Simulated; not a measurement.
# EuZnPb (C2/m): the equilibrium volume, part 2 of 2

Aim: the volume at which the pressure of EuZnPb (C2/m) vanishes.

DFT r²SCAN, scalar-relativistic, plane waves, PAW. Earlier steps stand in the parts before.

### Step 3. Full relaxation

input.yaml reads:

```yaml
crystal:
  lattice:
    - [5.77116891, -2.44832607, 0.0]
    - [5.77116891, 2.44832607, 0.0]
    - [-5.14958166, 0.0, 5.86449193]
  atoms:
    - { symbol: Eu, position: [0.538847, 0.538847, 0.787085], spin: 7.6 }
    - { symbol: Eu, position: [0.461153, 0.461153, 0.212915], spin: 7.6 }
    - { symbol: Pb, position: [0.824165, 0.824165, 0.763907] }
    - { symbol: Pb, position: [0.175835, 0.175835, 0.236093] }
    - { symbol: Zn, position: [0.144774, 0.144774, 0.598584] }
    - { symbol: Zn, position: [0.855226, 0.855226, 0.401416] }
basis:
  ecutwfc: 500
kpoints:
  mp_grid: { grid: [8, 8, 6] }
hamiltonian:
  xc: r2scan
scf:
  occupations: { method: gaussian, width: 0.05 }
  lower_state_search: "off"
output:
  forces: true
  stress: true
  eigenvalues: true
  populations: true
  hubbard: { sites: [{ species: Eu, l: f }] }
  write_density: true
  write_potential: true
  elf: true
  volumetric_format: npy
magnetization:
  spin_polarized: true
relax:
  adjacent_minimum: "off"
  f_tol: 0.005
  max_steps: 80
  cell: { stress_tol: 0.05 }
```

The run is started by

```console
dft run input.yaml --threads 8 --pin off --max-ram 14336MiB --backend cpu --events-out ev --progress --plain --runs-dir out
```

Output:

```text
Warning: RAYON_NUM_THREADS=8 ignored (pool sized by the plan → 8); use --threads N
Eu: projections on atomic orbitals take those of the free atom [Kr 4d10] 4f7 5s2 5p6 5d0 6s2, of charge +0.00 (hamiltonian.pseudopotentials.projection_atoms); the dataset's partial waves leave at most 1.0e-3 of an orbital's norm unspanned inside its sphere
Engine: dft, aarch64-unknown-linux-gnu
Pseudopotentials: kind: paw
Pseudopotential: Eu, paw, valence charge 17, recommended cutoff 500 eV (meta_gga), Eu.paw
Pseudopotential: Pb, paw, valence charge 14, recommended cutoff 500 eV (meta_gga), Pb.paw
Pseudopotential: Zn, paw, valence charge 12, recommended cutoff 500 eV (meta_gga), Zn.paw
Functional definition: r2SCAN
  parameter k0 = 0.174
  parameter k1 = 0.065
  parameter a1 = 4.9479
  exchange = r2scan_x(k0 = k0, k1 = k1, a1 = a1)
  correlation = r2scan_c
Crystal: 6 atoms, lattice volume = 165.727 Å³
Basis set: ecut = 500 eV, 4193 PW (Γ), exchange–correlation on 192×192×240 points (64 copies of the dense FFT grid, shifted against one another)
Bands: 61, of which v1, the nominal top of the filled ones, is band 43 counted from 1 (42 counted from 0)
Symmetry: 4 space group operations
Space group: C2/m (ITA 12), of the structure as read, at distance tolerance 5.5e-5 Å
Magnetic group: BNS 12.58 (UNI 65), of the structure as read, at distance tolerance 5.5e-5 Å
k-points: 114 of 384
Non-local potential: Eu, projectors of the file, l = 0: 3, l = 1: 2, l = 2: 2, l = 3: 3
Non-local potential: Pb, projectors of the file, l = 0: 2, l = 1: 2, l = 2: 2, l = 3: 2
Non-local potential: Zn, projectors of the file, l = 0: 2, l = 1: 2, l = 2: 3, l = 3: 1
PAW form: soft (Blöchl's): semilocal exchange-correlation on the pseudo side does not see the compensation charge
PAW frozen core: Eu, regenerated for the run's functional (the file was generated under x = pbe(κ = 0.804, μ = 0.2195149727645171), c = pbe(β = 0.06672455060314922))
PAW frozen core: Pb, regenerated for the run's functional (the file was generated under x = pbe(κ = 0.804, μ = 0.2195149727645171), c = pbe(β = 0.06672455060314922))
PAW frozen core: Zn, regenerated for the run's functional (the file was generated under x = pbe(κ = 0.804, μ = 0.2195149727645171), c = pbe(β = 0.06672455060314922))
PAW one-centre angular grid: Eu, 2702 points (default); XC on 160 Gauss nodes
PAW one-centre angular grid: Pb, 590 points (default); XC on 160 Gauss nodes
PAW one-centre angular grid: Zn, 590 points (default); XC on 261 of its mesh's 2673 points in the sphere
Initial density: superposition of atomic densities (chi_scale 0.1, normalization cell)
Starting moments: Σ|m| = 15.2 μB on 2 of 6 sites
Initial wavefunctions: pseudopotential atomic-orbital guess
Functional: x = r2scan, c = r2scan; τ floored in thin density (d = 2e-4 eV/Å³)
SCF iter   1: F=-48050.829720 eV  HF=-48048.584009 eV  |F-HF|=2.25e0  |Δ(HF+E_count)|=         —  Δρ=2.15e-1 (↑2.15e-1 ↓1.60e-1)  dr2=7.45e0  dr2_τ=7.18e-1  dr2_m=5.29e1  M=15.527 μB ∫|m|=15.670 μB  β_m=1.00  ethr=3.10e-3  ⟨swp⟩=6.5  Hψ=57710  notcnv=0  defer=49
preconditioner: auto → Kerker (q_TF=auto, 2.446 Å⁻¹)  [metal: Δε(μ)=0.004 eV  Ē_g=12.257 eV  σ=0.050 eV  W_gap=0.04  n_scr=40 (ndim 8)  ℏωp=26.1 eV  f_vac=0.000  D(μ)=2.85/eV (n_scr^D=16)]
spin=Collinear: Kerker preconditioning applied to the charge; magnetization (m = ρ↑ − ρ↓) channel mixes plain (no charge-response kernel on spin).
SCF iter   2: F=-48054.235248 eV  HF=-48035.357657 eV  |F-HF|=1.89e1  |Δ(HF+E_count)|=    1.32e1  Δρ=4.38e-2 (↑4.38e-2 ↓1.96e-2)  dr2=1.74e0  dr2_τ=1.00e-1  dr2_m=1.35e0  M=14.676 μB ∫|m|=14.992 μB  β_m=1.00  ethr=3.10e-3  ⟨swp⟩=3.7  Hψ=38521  notcnv=0  defer=1091  κ⁻¹=1.0e0(r=1)
SCF iter   3: F=-48054.912964 eV  HF=-48041.400872 eV  |F-HF|=1.35e1  |Δ(HF+E_count)|=    6.04e0  Δρ=6.62e-3 (↑6.62e-3 ↓5.55e-3)  dr2=2.33e-1  dr2_τ=3.77e-3  dr2_m=7.02e-3  M=14.376 μB ∫|m|=14.682 μB  β_m=0.30  ethr=2.02e-3  ⟨swp⟩=4.3  Hψ=34164  notcnv=0  defer=1269  κ⁻¹=1.3e-2(r=2)
SCF iter   4: F=-48055.422810 eV  HF=-48048.680902 eV  |F-HF|=6.74e0  |Δ(HF+E_count)|=    7.28e0  Δρ=1.09e-2 (↑1.09e-2 ↓5.90e-3)  dr2=4.63e-1  dr2_τ=7.76e-3  dr2_m=2.40e-2  M=14.469 μB ∫|m|=14.771 μB  β_m=1.00  ethr=2.71e-4  ⟨swp⟩=3.5  Hψ=30684  notcnv=0  defer=1287  κ⁻¹=1.0e-2(r=3)
SCF iter   5: F=-48055.761896 eV  HF=-48052.666975 eV  |F-HF|=3.09e0  |Δ(HF+E_count)|=    3.99e0  Δρ=1.46e-2 (↑1.46e-2 ↓3.08e-3)  dr2=2.37e-1  dr2_τ=5.36e-3  dr2_m=1.05e-1  M=14.195 μB ∫|m|=14.495 μB  β_m=0.30  ethr=2.71e-4  ⟨swp⟩=4.8  Hψ=38901  notcnv=0  defer=1468  κ⁻¹=5.3e-4(r=4)
SCF iter   6: F=-48055.491550 eV  HF=-48054.568372 eV  |F-HF|=9.23e-1  |Δ(HF+E_count)|=    1.90e0  Δρ=1.61e-2 (↑1.61e-2 ↓5.09e-3)  dr2=5.67e-1  dr2_τ=4.54e-3  dr2_m=6.50e-2  M=14.442 μB ∫|m|=14.723 μB  β_m=1.00  ethr=2.71e-4  ⟨swp⟩=6.0  Hψ=34024  notcnv=0  defer=1496  κ⁻¹=3.9e-5(r=5)
SCF iter   7: F=-48056.029298 eV  HF=-48055.566427 eV  |F-HF|=4.63e-1  |Δ(HF+E_count)|=   9.98e-1  Δρ=9.30e-3 (↑9.30e-3 ↓3.30e-3)  dr2=1.97e-1  dr2_τ=3.38e-3  dr2_m=2.29e-2  M=14.381 μB ∫|m|=14.644 μB  β_m=1.00  ethr=2.71e-4  ⟨swp⟩=3.8  Hψ=31124  notcnv=0  defer=1435  κ⁻¹=3.8e-5(r=6)
SCF iter   8: F=-48056.250189 eV  HF=-48055.981154 eV  |F-HF|=2.69e-1  |Δ(HF+E_count)|=   4.15e-1  Δρ=1.69e-3 (↑1.31e-3 ↓1.69e-3)  dr2=6.01e-3  dr2_τ=1.10e-3  dr2_m=2.09e-3  M=14.301 μB ∫|m|=14.562 μB  β_m=1.00  ethr=2.29e-4  ⟨swp⟩=3.9  Hψ=31062  notcnv=0  defer=1449  κ⁻¹=2.0e-5(r=7)
SCF iter   9: F=-48056.210032 eV  HF=-48056.154567 eV  |F-HF|=5.55e-2  |Δ(HF+E_count)|=   1.73e-1  Δρ=4.99e-3 (↑4.99e-3 ↓6.18e-4)  dr2=3.35e-2  dr2_τ=2.80e-4  dr2_m=1.12e-2  M=14.240 μB ∫|m|=14.507 μB  β_m=1.20  ethr=6.98e-6  ⟨swp⟩=3.1  Hψ=28010  notcnv=0  defer=1471
Mixer restart at iter 9: flushing history
spin-set hold released at iteration 9 (site moments contracting): the magnetisation degrees of freedom join the quasi-Newton model from the next iteration; the mixer history was flushed
SCF iter  10: F=-48056.249988 eV  HF=-48056.251494 eV  |F-HF|=1.51e-3  |Δ(HF+E_count)|=   9.69e-2  Δρ=5.94e-3 (↑5.94e-3 ↓1.60e-3)  dr2=3.02e-2  dr2_τ=5.30e-4  dr2_m=2.12e-2  M=14.346 μB ∫|m|=14.610 μB  β_m=1.20  ethr=6.98e-6  ⟨swp⟩=3.2  Hψ=28137  notcnv=0  defer=1483  κ⁻¹=1.0e0(r=1)
SCF iter  11: F=-48056.266366 eV  HF=-48056.232804 eV  |F-HF|=3.36e-2  |Δ(HF+E_count)|=   1.87e-2  Δρ=2.14e-3 (↑2.14e-3 ↓3.97e-4)  dr2=9.00e-3  dr2_τ=1.35e-5  dr2_m=1.37e-3  M=14.327 μB ∫|m|=14.590 μB  β_m=1.20  ethr=6.98e-6  ⟨swp⟩=2.6  Hψ=27881  notcnv=0  defer=1467  κ⁻¹=1.0e-2(r=2)
SCF iter  12: F=-48056.269206 eV  HF=-48056.242871 eV  |F-HF|=2.63e-2  |Δ(HF+E_count)|=   1.01e-2  Δρ=1.56e-3 (↑1.56e-3 ↓3.78e-4)  dr2=5.46e-3  dr2_τ=1.91e-5  dr2_m=6.25e-4  M=14.321 μB ∫|m|=14.584 μB  β_m=1.20  ethr=6.98e-6  ⟨swp⟩=1.5  Hψ=14407  notcnv=0  defer=1466  κ⁻¹=3.1e-5(r=3)
SCF iter  13: F=-48056.274413 eV  HF=-48056.274415 eV  |F-HF|=2.01e-6  |Δ(HF+E_count)|=   3.15e-2  Δρ=2.49e-4 (↑2.49e-4 ↓1.20e-4)  dr2=1.04e-4  dr2_τ=5.38e-6  dr2_m=2.90e-5  M=14.301 μB ∫|m|=14.564 μB  β_m=1.20  ethr=6.35e-6  ⟨swp⟩=2.7  Hψ=26777  notcnv=0  defer=1466  κ⁻¹=2.0e-5(r=4)
SCF iter  14: F=-48056.274385 eV  HF=-48056.273914 eV  |F-HF|=4.71e-4  |Δ(HF+E_count)|=   5.00e-4  Δρ=3.07e-4 (↑3.07e-4 ↓1.13e-4)  dr2=1.86e-4  dr2_τ=6.57e-7  dr2_m=1.84e-5  M=14.297 μB ∫|m|=14.560 μB  β_m=1.20  ethr=1.21e-7  ⟨swp⟩=2.0  Hψ=23532  notcnv=0  defer=1465  κ⁻¹=1.7e-5(r=5)
SCF iter  15: F=-48056.274439 eV  HF=-48056.274332 eV  |F-HF|=1.07e-4  |Δ(HF+E_count)|=   4.18e-4  Δρ=2.65e-4 (↑2.65e-4 ↓5.51e-5)  dr2=1.27e-4  dr2_τ=7.86e-8  dr2_m=1.99e-5  M=14.296 μB ∫|m|=14.560 μB  β_m=1.20  ethr=1.21e-7  ⟨swp⟩=2.0  Hψ=20112  notcnv=0  defer=1465  κ⁻¹=1.4e-5(r=6)
SCF iter  16: F=-48056.274495 eV  HF=-48056.274495 eV  |F-HF|=1.36e-7  |Δ(HF+E_count)|=   1.62e-4  Δρ=7.17e-5 (↑7.17e-5 ↓2.68e-5)  dr2=1.88e-5  dr2_τ=5.53e-8  dr2_m=2.40e-6  M=14.297 μB ∫|m|=14.560 μB  β_m=1.20  ethr=1.21e-7  ⟨swp⟩=2.0  Hψ=23188  notcnv=0  defer=1465  κ⁻¹=6.1e-7(r=7)
SCF iter  17: F=-48056.274512 eV  HF=-48056.274525 eV  |F-HF|=1.30e-5  |Δ(HF+E_count)|=   3.00e-5  Δρ=1.24e-4 (↑1.24e-4 ↓1.64e-5)  dr2=2.19e-5  dr2_τ=1.03e-7  dr2_m=6.00e-6  M=14.299 μB ∫|m|=14.563 μB  β_m=1.20  ethr=2.19e-8  ⟨swp⟩=2.0  Hψ=23190  notcnv=0  defer=1465  κ⁻¹=2.3e-7(r=8)
SCF iter  18: F=-48056.274508 eV  HF=-48056.274517 eV  |F-HF|=8.57e-6  |Δ(HF+E_count)|=   8.09e-6  Δρ=1.23e-4 (↑1.23e-4 ↓1.20e-5)  dr2=2.39e-5  dr2_τ=3.70e-8  dr2_m=5.68e-6  M=14.299 μB ∫|m|=14.562 μB  β_m=1.20  ethr=2.19e-8  ⟨swp⟩=2.0  Hψ=13422  notcnv=0  defer=1465  κ⁻¹=1.6e-6(r=8)
SCF iter  19: F=-48056.274519 eV  HF=-48056.274485 eV  |F-HF|=3.47e-5  |Δ(HF+E_count)|=   3.19e-5  Δρ=1.14e-5 (↑1.14e-5 ↓8.88e-6)  dr2=3.58e-7  dr2_τ=1.65e-8  dr2_m=8.93e-8  M=14.298 μB ∫|m|=14.561 μB  β_m=1.20  ethr=2.19e-8  ⟨swp⟩=1.5  Hψ=16895  notcnv=0  defer=1465  κ⁻¹=2.7e-6(r=8)
SCF iter  20: F=-48056.274522 eV  HF=-48056.274520 eV  |F-HF|=1.76e-6  |Δ(HF+E_count)|=   3.57e-5  Δρ=2.80e-6 (↑2.80e-6 ↓2.33e-6)  dr2=2.78e-8  dr2_τ=2.42e-9  dr2_m=3.83e-9  M=14.298 μB ∫|m|=14.561 μB  β_m=1.20  ethr=1.16e-10  ⟨swp⟩=17.7  Hψ=139188  notcnv=0  κ⁻¹=1.2e-6(r=8)
SCF iter  21: F=-48056.274522 eV  HF=-48056.274521 eV  |F-HF|=1.64e-6  |Δ(HF+E_count)|=   1.61e-7  Δρ=4.89e-6 (↑4.89e-6 ↓1.92e-6)  dr2=3.09e-8  dr2_τ=1.51e-9  dr2_m=1.32e-8  M=14.298 μB ∫|m|=14.561 μB  β_m=1.20  ethr=3.23e-11  ⟨swp⟩=9.1  Hψ=80322  notcnv=0  κ⁻¹=2.0e-5(r=8)
SCF iter  22: F=-48056.274522 eV  HF=-48056.274522 eV  |F-HF|=5.90e-7  |Δ(HF+E_count)|=   1.18e-6  Δρ=1.72e-6 (↑1.72e-6 ↓1.31e-6)  dr2=5.72e-9  dr2_τ=4.61e-10  dr2_m=2.42e-9  M=14.298 μB ∫|m|=14.561 μB  β_m=1.20  ethr=3.23e-11  ⟨swp⟩=9.8  Hψ=91516  notcnv=0  κ⁻¹=9.5e-6(r=8)
SCF iter  23: F=-48056.274522 eV  HF=-48056.274522 eV  |F-HF|=6.40e-9  |Δ(HF+E_count)|=   6.47e-7  Δρ=6.49e-7 (↑6.49e-7 ↓4.87e-7)  dr2=1.80e-9  dr2_τ=1.31e-11  dr2_m=2.19e-10  M=14.298 μB ∫|m|=14.561 μB  ethr=6.65e-12  ⟨swp⟩=9.6  Hψ=91823  notcnv=0
SCF 1 converged in 23 iterations: F = -48056.274522 eV  dr2 = 1.80e-9
relax step   1: F+E_penalty+E_count = -48056.27452239 eV  Δ(F+E_penalty+E_count) = +0.000e0 eV  max|allowed force component| = 6.116e-2 eV/Å  Δτ_max = 0.0000 Å  P = -1.888 GPa  Ω = 165.727 Å³  (23 SCF iters, dr2 threshold 1.00e-7 eV, accepted)
[... from here on, the SCF cycles and remarks between the steps are left out ...]
relax step   2: F+E_penalty+E_count = -48056.33999989 eV  Δ(F+E_penalty+E_count) = -6.548e-2 eV  max|allowed force component| = 6.214e-2 eV/Å  Δτ_max = 0.0533 Å  P = +0.033 GPa  Ω = 158.049 Å³  energy of the carried Pulay correction = +2.140e-3 eV  (13 SCF iters, dr2 threshold 6.00e-7 eV, accepted)
relax step   3: F+E_penalty+E_count = -48056.34482062 eV  Δ(F+E_penalty+E_count) = -4.821e-3 eV  max|allowed force component| = 2.220e-2 eV/Å  Δτ_max = 0.0205 Å  P = +0.101 GPa  Ω = 157.854 Å³  energy of the carried Pulay correction = +2.195e-3 eV  (11 SCF iters, dr2 threshold 2.62e-7 eV, accepted)
relax step   4: F+E_penalty+E_count = -48056.34791417 eV  Δ(F+E_penalty+E_count) = -3.094e-3 eV  max|allowed force component| = 2.149e-2 eV/Å  Δτ_max = 0.0148 Å  P = +0.069 GPa  Ω = 157.964 Å³  energy of the carried Pulay correction = +2.164e-3 eV  (10 SCF iters, dr2 threshold 3.56e-7 eV, accepted)
relax step   5: F+E_penalty+E_count = -48056.34927088 eV  Δ(F+E_penalty+E_count) = -1.357e-3 eV  max|allowed force component| = 2.469e-2 eV/Å  Δτ_max = 0.0238 Å  P = -0.003 GPa  Ω = 158.150 Å³  energy of the carried Pulay correction = +2.111e-3 eV  (12 SCF iters, dr2 threshold 1.61e-7 eV, accepted)
relax step   6: F+E_penalty+E_count = -48056.34952022 eV  Δ(F+E_penalty+E_count) = -2.493e-4 eV  max|allowed force component| = 5.918e-3 eV/Å  Δτ_max = 0.0058 Å  P = -0.018 GPa  Ω = 158.267 Å³  energy of the carried Pulay correction = +2.078e-3 eV  (10 SCF iters, dr2 threshold 3.81e-8 eV, accepted)
relax step   7: F+E_penalty+E_count = -48056.34959279 eV  Δ(F+E_penalty+E_count) = -7.257e-5 eV  max|allowed force component| = 2.501e-3 eV/Å  Δτ_max = 0.0022 Å  P = -0.002 GPa  Ω = 158.178 Å³  energy of the carried Pulay correction = +2.103e-3 eV  (12 SCF iters, dr2 threshold 2.19e-9 eV, accepted)
relax step   8: F+E_penalty+E_count = -48056.34810175 eV  Δ(F+E_penalty+E_count) = +1.491e-3 eV  max|allowed force component| = 2.493e-3 eV/Å  Δτ_max = 0.0000 Å  P = -0.016 GPa  Ω = 158.178 Å³  stress off target by 2.17e-2 GPa  SCF on the basis re-selected at this cell (its energy is not comparable with the rows above)  (10 SCF iters)
basis re-selected at this cell: Δ(F+E_penalty+E_count) = +1.491e-3 eV, ΔP = -0.014 GPa vs the last step (what re-selecting the basis moved, of the pressure what is left beyond the Pulay correction that the steps carried, after the strain that the cell walked since its last selection, with what the two solves' SCF thresholds leave and, on support functions, any second-order correction that the steps lacked; it is no measure of the basis error at this ecutwfc). This SCF's stress stands 2.17e-2 GPa from its target on what of the cell is left free (relax.cell.stress_tol is 5.00e-2 GPa) and its largest allowed force component is 2.49e-3 eV/Å (relax.f_tol is 5.00e-3 eV/Å): within both
SCF converged after 10 iterations
Stability not checked: this state was not tested for a lower state beside it, because the mixer in use, unlike msr1, does not test its closes by its own steps (another_mixer; see scf.mixing.algorithm and scf.lower_state_search)
Magnetization: 14.3274 μB (50.1637 up, 35.8363 down)
Absolute magnetization: 14.5826 μB (∫|ρ↑−ρ↓|, with the PAW one-centre terms)
Spin contamination: 0.0859 ħ² per cell (⟨S²⟩ above its minimum at these occupations)
Per-site moments (μB) at R_I (Å): [(6.896252116211052, 1.3522369794404911), (6.896252116211052, 1.3522369794404911), (-0.003816879511038284, 1.1660009505550817), (-0.003816879511037973, 1.1660009505550823), (-0.007776966725522336, 1.0577387530106346), (-0.00777696672552259, 1.0577387530106346)]
Free energy (F): -48056.348102 eV
Harris-Foulkes:  -48056.348102 eV  (|F-HF|=2.18e-11)
Internal energy: -48056.343307 eV  (E = F + TS)
E sigma→0 (E₀):  -48056.345704 eV
Entropy (-TS):   -0.004795 eV (-0.799 meV/atom)
Fermi energy:    11.118811 eV
--- Per-component energies (eV) ---
  E_band       = -8.175486
  E_kinetic    = 1547.874367
  E_local      = -9278.820224  (includes V_loc(G=0)·N_el)
  E_nonlocal   = 2872.458435
  E_hartree    = 3797.575726
  E_xc         = -1005.790061
  E_vxc        = -849.547117  (∫ρ·V_xc dr)
  E_paw        = -37382.478090  (= ΣΔE_a)
  E_vpaw       = -1949.597903  (= ΣTr[D̂ρ^β])
  E_aug_tail   = -0.000060  (compensation charges beyond the density's cutoff)
  E_vtau       = 54.305003  (kinetic-family band-sum trace: ∫τ·v_τ [+ j·A + Jᵃ·Aᵃ] dr)
  E_ewald      = -8609.290654
  E_core_change = 2.127254  (= ΣΔE_core)
  E_smearing   = -0.004795  (= −TS)
  E_closure    = 0.000000  (closes the sum)
  Σ components = -48056.348102   (vs F -48056.348102, Δ=0.00e0)
--- Forces (eV/Å), atoms counted from 1 ---
  atom   1  Eu     0.00249307    -0.00000000    -0.00055571
  atom   2  Eu    -0.00249307     0.00000000     0.00055571
  atom   3  Pb    -0.00208396     0.00000000    -0.00131268
  atom   4  Pb     0.00208396    -0.00000000     0.00131268
  atom   5  Zn    -0.00000734    -0.00000000     0.00052158
  atom   6  Zn     0.00000734     0.00000000    -0.00052158
  max |Σ_I F_I| component: 1.08e-19 eV/Å
--- Stress (GPa, compression-positive) ---
       -0.017270       0.000000       0.002974
        0.000000      -0.021732       0.000000
        0.002974       0.000000      -0.008248
  P = ⅓ Tr σ = -0.0158 GPa (-0.158 kbar)
--- Band table (eV; the first three rows and the last of 228) ---
  k-point 0 ↑: bands = ["-31.6812", "-31.6677", "-9.9883", "-9.9256", "-9.8664", "-9.8444", "-9.8410", "-9.7839", "-6.2267", "-6.1603", "-6.1455", "-6.1105", "-6.0846", "-6.0805", "-6.0625", "-6.0567", "-6.0350", "-6.0128", "0.4823", "2.4944", "3.4072", "3.5162", "3.5808", "3.6186", "3.6644", "3.7124", "3.7951", "3.8412", "3.8809", "4.0782", "6.7431", "8.2473", "8.4490", "9.6823", "9.7334", "9.9097", "10.2848", "10.6789", "10.6923", "10.6984", "10.7110", "10.7111", "10.7180", "10.7414", "10.7486", "10.7525", "10.7565", "10.7684", "10.8163", "10.9135", "11.0446", "11.6575", "12.5579", "13.4155", "13.5917", "14.2111", "14.9468", "15.0125", "15.6125", "15.7579", "15.7851"]
[... 3 lines left out ...]
--- Relaxed structure (7 steps of the walk, 7 accepted, 1 SCFs on fresh bases) ---
  F+E_penalty+E_count = -48056.34810175 eV   max|allowed force component| = 2.493e-3 eV/Å   (the final SCF, on the basis selected at the relaxed cell)
  cell:  # Å, volume = 158.1776 Å³
    - [5.746580803745188, -2.343054834881884, 0.050519276727576924]
    - [5.746580803745188, 2.343054834881884, 0.05051927672757688]
    - [-5.076305629043868, -8.057238609195694e-17, 5.829226417739957]
  atoms:
    - { symbol: Eu, position: [0.5496949011037543, 0.5496949011037543, 0.8004639875714992] }
    - { symbol: Eu, position: [0.45030509889624576, 0.45030509889624576, 0.19953601242850108] }
    - { symbol: Pb, position: [0.8215135358405765, 0.8215135358405765, 0.7581445854167936] }
    - { symbol: Pb, position: [0.17848646415942349, 0.17848646415942349, 0.24185541458320634] }
    - { symbol: Zn, position: [0.14051537912211398, 0.14051537912211398, 0.5878110893864574] }
    - { symbol: Zn, position: [0.8594846208778862, 0.8594846208778862, 0.41218891061354274] }
--- Löwdin populations: 6 sites ---
  site symbol       q [e]    m [muB]
     0     Eu     17.1514     7.1869
     1     Eu     17.1514     7.1869
     2     Pb     14.6625    -0.0102
     3     Pb     14.6625    -0.0102
     4     Zn     10.9017    -0.0170
     5     Zn     10.9017    -0.0170
  spilling = 0.006613 (of n_electrons = 86.000000)
--- Occupation matrices: 2 shells (Löwdin-built; ε = 2.00e-2, provisional) ---
  Eu0 f_4F: site group Cs (m)
  Eu0 f_4F up     Tr n = 6.8654  λ = 0.963 0.975 0.980 0.982 0.983 0.988 0.994  [7× z3 0.14 A'(0.57)]
  Eu0 f_4F dn     Tr n = 0.0203  λ = 0.002 0.002 0.002 0.003 0.003 0.004 0.004  [7× z3 0.14 A'(0.57)]
  Eu1 f_4F: site group Cs (m)
  Eu1 f_4F up     Tr n = 6.8654  λ = 0.963 0.975 0.980 0.982 0.983 0.988 0.994  [7× z3 0.14 A'(0.57)]
  Eu1 f_4F dn     Tr n = 0.0203  λ = 0.002 0.002 0.002 0.003 0.003 0.004 0.004  [7× z3 0.14 A'(0.57)]
  Tr n, λ and their labels are of the run-group-symmetrised matrices; stabiliser: 4 of 8 elements of G0×{1,Θ} (closed), max defect 5.8e-15 at τ = 4.2e-3
```

Wall time 7.9 min (8 threads of Arm Neoverse V2, shared host); peak memory 2.8 GiB.

The steps of the relaxation:

```tsv
step	energy from step 1 (meV/atom)	largest force component (eV/Å)	pressure (GPa)	volume (Å³/atom)
1	0.0	0.061	-1.89	27.621
2	-10.9	0.062	0.03	26.341
3	-11.7	0.022	0.10	26.309
4	-12.2	0.021	0.07	26.327
5	-12.5	0.025	0.00	26.358
6	-12.5	0.006	-0.02	26.378
7	-12.5	0.003	0.00	26.363
8	-12.3	0.002	-0.02	26.363
```

Step 1 is the start. Step 8 repeats the geometry before it on a plane-wave basis chosen anew for the final cell, which shifts the energy by +0.2 meV/atom. The run keeps the 4 symmetry operations that it found, so it can't reach a distortion that breaks them.

Read off: volume 26.363 Å³/atom, pressure -0.02 GPa, no gap, spin moments in the atoms' spheres Eu 6.90 μB.

### Step 4. The cell, before and after

How the cell compares, before and after:

| cell as typed | before | after | change |
| --- | --- | --- | --- |
| a (Å) | 6.269 | 6.206 | -1.0 % |
| b (Å) | 6.269 | 6.206 | -1.0 % |
| c (Å) | 7.805 | 7.730 | -1.0 % |
| α (°) | 127.40 | 127.01 | -0.39° |
| β (°) | 127.40 | 127.01 | -0.39° |
| γ (°) | 45.98 | 44.36 | -1.61° |
| volume (Å³/atom) | 27.621 | 26.363 | -4.6 % |
| shortest distance (Å) | 2.598 | 2.564 | -1.3 % |
| space group | C2/m | C2/m | same |

### Step 5. Outcome

The summary covers parts 1 to 2. Changes of volume or cell count from the first structure of part 1.

| quantity | value |
| --- | --- |
| volume | 26.363 Å³/atom |
| pressure | -0.02 GPa |
| conventional cell | a = 11.494 Å, b = 4.686 Å, c = 7.730 Å, α = 90.00°, β = 130.55°, γ = 90.00° |
| gap on the mesh | none (metal) |
| spin moments in spheres | Eu 6.90 μB |

What this shows: Over the 2 runs shown the cell moved from 27.62 to 26.36 Å³/atom, a change of -4.6 %, where the pressure is zero within 0.02 GPa. Spin–orbit coupling is left out, though the cell holds Pb; in elements this heavy it can shift levels and gaps by tenths of an eV. No U acts on the 4f shell, so its levels can lie too near the Fermi level.
